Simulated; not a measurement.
# ZrPbO3: one atom moved over a plane, part 2 of 2

The task, for ZrPbO3: map the energy of atom 3 (O) over a plane.

DFT PBEsol, scalar-relativistic, plane waves, PAW.

## (8) At p = -0.150, q = -0.150

input.yaml reads:

```yaml
crystal:
  lattice:
    - [4.208933, 0.0, 0.0]
    - [0.0, 4.208933, 0.0]
    - [0.0, 0.0, 4.208933]
  atoms:
    - { symbol: Zr, position: [0.0, 0.0, 0.0] }
    - { symbol: Pb, position: [0.5, 0.5, 0.5] }
    - { symbol: O, position: [0.5, -0.035638486, -0.035638486] }
    - { symbol: O, position: [0.0, 0.0, 0.5] }
    - { symbol: O, position: [0.0, 0.5, 0.0] }
basis:
  ecutwfc: 420
kpoints:
  mp_grid: { grid: [6, 6, 6] }
hamiltonian:
  xc: pbesol
scf:
  occupations: { method: gaussian, width: 0.05 }
output:
  forces: true
  stress: true
  eigenvalues: true
  write_density: true
  write_potential: true
  elf: true
  volumetric_format: npy
```

Run with:

```bash
> dft run input.yaml --threads 1 --pin off --max-ram 2560MiB --backend cpu --events-out ev --progress --plain --runs-dir out
```

The log of the run:

```text
Warning: RAYON_NUM_THREADS=1 ignored (pool sized by the plan → 1); use --threads N
Engine: dft, x86_64-unknown-linux-gnu
Pseudopotentials: kind: paw
Pseudopotential: Zr, paw, valence charge 12, recommended cutoff 420 eV (normal), Zr.paw
Pseudopotential: Pb, paw, valence charge 14, recommended cutoff 420 eV (normal), Pb.paw
Pseudopotential: O, paw, valence charge 6, recommended cutoff 420 eV (normal), O.paw
Functional definition: PBEsol
  exchange = pbesol_x
  correlation = pbesol_c
Crystal: 5 atoms, lattice volume = 74.562 Å³
Basis set: ecut = 420 eV, 1419 PW (Γ), exchange–correlation on 60×60×60 points (8 copies of the dense FFT grid, shifted against one another)
Bands: 27, of which v1, the nominal top of the filled ones, is band 22 counted from 1 (21 counted from 0)
Symmetry: 4 space group operations
Space group: Amm2 (ITA 38), of the structure as read, at distance tolerance 4.2e-5 Å
k-points: 52 of 216 (time reversal used)
Non-local potential: Zr, projectors of the file, l = 0: 3, l = 1: 2, l = 2: 2, l = 3: 2
Non-local potential: Pb, projectors of the file, l = 0: 2, l = 1: 2, l = 2: 2, l = 3: 2
Non-local potential: O, projectors of the file, l = 0: 2, l = 1: 2, l = 2: 1
PAW form: soft (Blöchl's): semilocal exchange-correlation on the pseudo side does not see the compensation charge
PAW frozen core: Zr, regenerated for the run's functional, and the local potential with it (the file was generated under x = pbe(κ = 0.804, μ = 0.2195149727645171), c = pbe(β = 0.06672455060314922))
PAW frozen core: Pb, regenerated for the run's functional, and the local potential with it (the file was generated under x = pbe(κ = 0.804, μ = 0.2195149727645171), c = pbe(β = 0.06672455060314922))
PAW frozen core: O, regenerated for the run's functional, and the local potential with it (the file was generated under x = pbe(κ = 0.804, μ = 0.2195149727645171), c = pbe(β = 0.06672455060314922))
PAW one-centre angular grid: Zr, 590 points (default); XC on 64 Gauss nodes
PAW one-centre angular grid: Pb, 590 points (default); XC on 64 Gauss nodes
PAW one-centre angular grid: O, 110 points (default); XC on 64 Gauss nodes
Initial density: superposition of atomic densities (neutral atoms: chi_scale 0, normalization atom), corrected by the library's trained network
Initial wavefunctions: pseudopotential atomic-orbital guess
Functional: x = pbesol(κ = 0.804, μ = 0.12345679012345678), c = pbesol(β = 0.046)
SCF iter   1: F=—  HF=-17570.744890 eV  |F-HF|=—  |Δ(HF+E_count)|=         —  Δρ=1.69e-2  dr2=1.91e-1  ethr=1.77e-3  ⟨swp⟩=6.4  Hψ=6753  notcnv=0
preconditioner: auto → Resta (q_TF=auto, 2.499 Å⁻¹)  ε∞=4.3  [insulator: Δε(μ)=2.005 eV  Ē_g=15.402 eV  σ=0.050 eV  W_gap=1.00  n_scr=18 (ndim 8)  ℏωp=27.9 eV  f_vac=0.000  D(μ)=0.00/eV (n_scr^D=0)  ε∞_Penn≈4.3]
SCF iter   2: F=—  HF=-17570.705307 eV  |F-HF|=—  |Δ(HF+E_count)|=   3.96e-2  Δρ=4.11e-3  dr2=1.43e-2  ethr=4.34e-4  ⟨swp⟩=2.5  Hψ=2334  notcnv=0  defer=47
SCF iter   3: F=—  HF=-17570.702447 eV  |F-HF|=—  |Δ(HF+E_count)|=   2.86e-3  Δρ=9.93e-4  dr2=5.13e-4  ethr=3.25e-5  ⟨swp⟩=2.0  Hψ=1793  notcnv=0  defer=51
SCF iter   4: F=—  HF=-17570.702380 eV  |F-HF|=—  |Δ(HF+E_count)|=   6.71e-5  Δρ=7.88e-5  dr2=2.53e-6  ethr=1.16e-6  ⟨swp⟩=2.2  Hψ=1963  notcnv=0  defer=51
SCF iter   5: F=—  HF=-17570.702375 eV  |F-HF|=—  |Δ(HF+E_count)|=   5.41e-6  Δρ=1.84e-5  dr2=2.19e-7  ethr=5.74e-9  ⟨swp⟩=2.0  Hψ=2488  notcnv=0  defer=51
SCF iter   6: F=-17570.702375 eV  HF=-17570.702375 eV  |F-HF|=2.55e-9  |Δ(HF+E_count)|=   6.39e-8  Δρ=3.63e-6  dr2=7.89e-9  ethr=2.27e-10  ⟨swp⟩=12.9  Hψ=9642  notcnv=0
SCF 1 converged in 6 iterations: F = -17570.702375 eV  dr2 = 7.89e-9
SCF converged after 6 iterations
Free energy (F): -17570.702375 eV
Harris-Foulkes:  -17570.702375 eV  (|F-HF|=2.55e-9)
Internal energy: -17570.702375 eV  (E = F + TS)
E sigma→0 (E₀):  -17570.702375 eV
Fermi energy:    10.067915 eV
--- Per-component energies (eV) ---
  E_band       = -151.508972
  E_kinetic    = 1139.520142
  E_local      = -2565.025392  (includes V_loc(G=0)·N_el)
  E_nonlocal   = 573.706029
  E_hartree    = 909.552268
  E_xc         = -598.821543
  E_vxc        = -604.206979  (∫ρ·V_xc dr)
  E_paw        = -13606.741067  (= ΣΔE_a)
  E_vpaw       = -514.614301  (= ΣTr[D̂ρ^β])
  E_aug_tail   = 0.007339  (compensation charges beyond the density's cutoff)
  E_ewald      = -3423.233852
  E_core_change = 0.333701  (= ΣΔE_core)
  E_smearing   = -0.000000  (= −TS)
  E_closure    = -0.000000  (closes the sum)
  Σ components = -17570.702375   (vs F -17570.702375, Δ=0.00e0)
--- Forces (eV/Å), atoms counted from 1 ---
  atom   1  Zr     0.00000000    -0.04508867    -0.04508867
  atom   2  Pb     0.00000000     0.28837908     0.28837908
  atom   3  O      0.00000000     0.18098940     0.18098940
  atom   4  O      0.00000000     0.04733277    -0.47160953
  atom   5  O      0.00000000    -0.47160953     0.04733277
  max |Σ_I F_I| component: 3.06e-6 eV/Å
--- Stress (GPa, compression-positive) ---
       -8.170217      -0.000000      -0.000000
       -0.000000      -7.500817      -0.326407
       -0.000000      -0.326407      -7.500817
  P = ⅓ Tr σ = -7.7240 GPa (-77.240 kbar)
--- Band table (eV; the first three rows and the last of 52) ---
  k-point 0: bands = ["-38.1201", "-16.2899", "-16.2895", "-16.2854", "-7.6476", "-7.2686", "-7.2669", "-6.7899", "-6.7854", "-6.7811", "-6.5901", "-6.5735", "2.6445", "6.4204", "6.4226", "6.4991", "7.9662", "7.9845", "7.9972", "8.3171", "8.4735", "8.5017", "12.4813", "12.4927", "12.7743", "14.9405", "15.1056"]
  k-point 1: bands = ["-38.1194", "-16.3503", "-16.2883", "-16.2840", "-7.5504", "-7.2300", "-7.1481", "-6.7922", "-6.7892", "-6.7824", "-6.6168", "-6.5361", "2.4422", "6.4441", "6.4715", "6.5586", "7.7642", "7.7734", "7.9130", "7.9884", "8.3544", "8.4460", "12.5999", "12.9744", "13.1238", "13.8269", "14.9820"]
  k-point 2: bands = ["-38.1180", "-16.4666", "-16.2854", "-16.2812", "-7.4307", "-7.1314", "-6.9327", "-6.7992", "-6.7991", "-6.7829", "-6.7084", "-6.3166", "2.0980", "5.7386", "6.4515", "6.5095", "7.4762", "7.4771", "7.8107", "8.2374", "8.4038", "8.4494", "12.0997", "12.6511", "13.7246", "13.7608", "14.9774"]
  k-point 51: bands = ["-38.1116", "-16.5074", "-16.5066", "-16.4948", "-7.0175", "-6.9894", "-6.9823", "-6.7621", "-6.7565", "-5.9715", "-5.9338", "-5.9319", "2.8751", "4.5874", "4.5878", "4.6707", "5.1798", "5.2801", "5.4203", "8.9266", "8.9402", "8.9586", "14.3505", "14.3510", "14.4294", "15.5792", "15.6943"]
```

It took 10 s on 1 thread of Intel Xeon at 2.70GHz, shared host; peak memory 0.4 GiB.

The maps below are laid out on this run's own conventional cell (a, b, c = 4.209, 5.952, 5.952 Å).

Density in a lattice plane of the grid's cell (edges 4.21 and 5.95 Å, at 0.000 of the third edge), which holds Zr and Pb and O.

Values in e/Å³, 12 rows by 8 columns:
```
 3.66  1.97  0.48  2.08  5.74  2.08  0.48  1.97
 0.59  0.28  0.16  0.44  0.87  0.44  0.16  0.28
 0.12  0.10  0.08  0.13  0.19  0.13  0.08  0.10
 0.07  0.07  0.13  0.40  0.71  0.40  0.13  0.07
 0.04  0.07  0.34  2.14  4.63  2.14  0.34  0.07
 0.03  0.07  0.55  4.23 10.24  4.23  0.55  0.07
 0.04  0.07  0.35  2.15  4.63  2.15  0.35  0.07
 0.07  0.07  0.13  0.41  0.73  0.41  0.13  0.07
 0.13  0.10  0.07  0.09  0.11  0.09  0.07  0.10
 0.59  0.28  0.10  0.12  0.16  0.12  0.10  0.28
 3.65  2.00  0.33  0.58  1.22  0.58  0.33  2.00
 2.63  3.52  0.72  2.47  6.62  2.47  0.72  3.52
```
Columns run along the first of these edges and rows up along the second, over one cell in 8 and 12 even steps from the bottom left corner. Atoms in the plane (fractional): Zr at (0.00, 0.00), Pb at (0.50, 0.50), O at (0.50, 0.96).

ELF in the same plane.

Ten even steps from '0' (0.00) to '9' (0.82):
```
5796389737983697
9983279989972389
6520158999851025
1000024565420000
0000001111100000
0000012222210000
0000234555432000
0001355323553100
0002453000354200
0013452000254310
0012453000354210
0001355323553100
0001245555542100
0000123444321000
0000001111100000
1000001111100000
5531013454310135
9984137898731489
5797259999952797
0497379858973794
```
Columns run along the first of these edges and rows up along the second, over one cell in 16 and 20 even steps from the bottom left corner. Atoms in the plane (fractional): Zr at (0.00, 0.00), Pb at (0.50, 0.50), O at (0.50, 0.96).

Both are smooth fields of the valence electrons: close to the nuclei they are not physical.

Maxima of ELF outside the ion cores: 0.84 in the shell around O, 0.6 Å from O.

## (9) The scan collected

Energy above the undisturbed cell in eV/cell; points alike by symmetry are filled in, and a dash was not computed:

```
 p \ q  -0.300  -0.150  0.000  0.150  0.300
-0.300   0.127   0.073  0.058  0.073  0.127
-0.150   0.073   0.024  0.012  0.024  0.073
 0.000   0.058   0.012  0.000  0.012  0.058
 0.150   0.073   0.024  0.012  0.024  0.073
 0.300   0.127   0.073  0.058  0.073  0.127
```

Pressure in GPa:

```
 p \ q  -0.300  -0.150  0.000  0.150  0.300
-0.300    -8.3    -8.1   -8.0   -8.1   -8.3
-0.150    -8.1    -7.7   -7.6   -7.7   -8.1
 0.000    -8.0    -7.6   -7.4   -7.6   -8.0
 0.150    -8.1    -7.7   -7.6   -7.7   -8.1
 0.300    -8.3    -8.1   -8.0   -8.1   -8.3
```

Gap on the mesh in eV:

```csv
p \ q,-0.300,-0.150,0.000,0.150,0.300
-0.300,2.23,2.16,2.12,2.16,2.23
-0.150,2.16,2.21,2.17,2.21,2.16
0.000,2.12,2.17,2.19,2.17,2.12
0.150,2.16,2.21,2.17,2.21,2.16
0.300,2.23,2.16,2.12,2.16,2.23
```

## (10) What came out

The summary covers parts 1 to 2.

```
                         quantity                                       value
                    highest point  0.127 eV/cell at (p, q) = (-0.300, -0.300)
lowest point away from the origin            0.012 eV/cell at (-0.150, 0.000)
```

What this shows: No computed point lies below the origin. The gap on the mesh runs from 2.12 to 2.23 eV over the map. These runs have no spin-orbit coupling; with Pb it would split and shift bands.

The gaps are Kohn-Sham values of a semilocal functional, not quasiparticle or optical gaps. Such gaps usually fall short of the measured ones; spin-orbit coupling, left out here, narrows gaps with Pb, so the two errors partly cancel.
